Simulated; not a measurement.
Program: an electronic-structure code.

Input:

```yaml
crystal:
  lattice:
    - [0.0, 4.2133, 4.2133]
    - [4.2133, 0.0, 4.2133]
    - [4.2133, 4.2133, 0.0]
  atoms:
    - { symbol: Mg, position: [0.00044973, 0.00062199, 0.00120728] }
    - { symbol: O, position: [0.24253728, 0.24270685, 0.2432803] }
    - { symbol: Mg, position: [0.00045566, 0.00061906, 0.49794157] }
    - { symbol: O, position: [0.24250582, 0.24265862, 0.77184329] }
    - { symbol: Mg, position: [0.00039277, 0.49733902, 0.00124619] }
    - { symbol: O, position: [0.24256104, 0.77078437, 0.24344344] }
    - { symbol: Mg, position: [-0.05032591, 0.51650419, 0.51701125] }
    - { symbol: O, position: [0.24786546, 0.75035351, 0.75101608] }
    - { symbol: Mg, position: [0.49718456, 0.00055445, 0.00124805] }
    - { symbol: O, position: [0.77052863, 0.24275764, 0.24347905] }
    - { symbol: Mg, position: [0.51630132, -0.05004942, 0.51698462] }
    - { symbol: O, position: [0.75018309, 0.24801604, 0.75103016] }
    - { symbol: Mg, position: [0.51605965, 0.51622621, -0.04897541] }
    - { symbol: O, position: [0.75017418, 0.75036346, 0.24859116] }
    - { symbol: Mg, position: [0.51610963, 0.51626215, 0.51695767] }
    - { symbol: O, position: [0.75016642, 0.75034444, 0.7511066] }
    - { symbol: Cu, position: [0.37421457, 0.37453821, 0.37583551] }
total_charge: 1
basis:
  ecutwfc: 420.0
kpoints:
  mp_grid: { grid: [2, 2, 2] }
hamiltonian:
  xc: pbe
  dispersion: d3bj
  pseudopotentials: { kind: paw, paw: { folder: soft_1 } }
scf:
  occupations: { method: gaussian, width: 0.02 }
  lower_state_search: "off"
  max_iter: 78
neb:
  images: 5
  f_tol: 0.05
  initial_path: idpp
  max_iterations: 8
  final_atoms:
    - { symbol: Mg, position: [0.00044973, 0.00062199, 0.00120728] }
    - { symbol: O, position: [0.24253728, 0.24270685, 0.2432803] }
    - { symbol: Mg, position: [0.00045566, 0.00061906, 0.49794157] }
    - { symbol: O, position: [0.24250582, 0.24265862, 0.77184329] }
    - { symbol: Mg, position: [0.00039277, 0.49733902, 0.00124619] }
    - { symbol: O, position: [0.24256104, 0.77078437, 0.24344344] }
    - { symbol: Mg, position: [-0.05032591, 0.51650419, 0.51701125] }
    - { symbol: O, position: [0.24786546, 0.75035351, 0.75101608] }
    - { symbol: Mg, position: [0.49718456, 0.00055445, 0.00124805] }
    - { symbol: O, position: [0.77052863, 0.24275764, 0.24347905] }
    - { symbol: Mg, position: [0.51630132, -0.05004942, 0.51698462] }
    - { symbol: O, position: [0.75018309, 0.24801604, 0.75103016] }
    - { symbol: Mg, position: [0.51605965, 0.51622621, -0.04897541] }
    - { symbol: O, position: [0.75017418, 0.75036346, 0.24859116] }
    - { symbol: Mg, position: [0.51610963, 0.51626215, 0.51695767] }
    - { symbol: O, position: [0.75016642, 0.75034444, 0.7511066] }
    - { symbol: Cu, position: [0.37421457, 0.37453821, 0.37583551] }
  order_check: true
```

Launched with:

```bash
$ dft run input.yaml --threads 1 --pin off --max-ram 3072MiB --backend cpu --events-out ev --progress --plain --runs-dir out
```

Problem. What does the program answer?

Solution. The program refused the input.

```
Error: invalid value for `neb.final_atoms`: is identical to crystal.atoms — the two endpoints must differ for a path to exist
```

Cost: the PBE-D3(BJ) path search behind this (17 atoms in its input) lasted 0.02 s of wall time on one thread of Arm Neoverse V2. The host was shared with other jobs. The program was a development build.
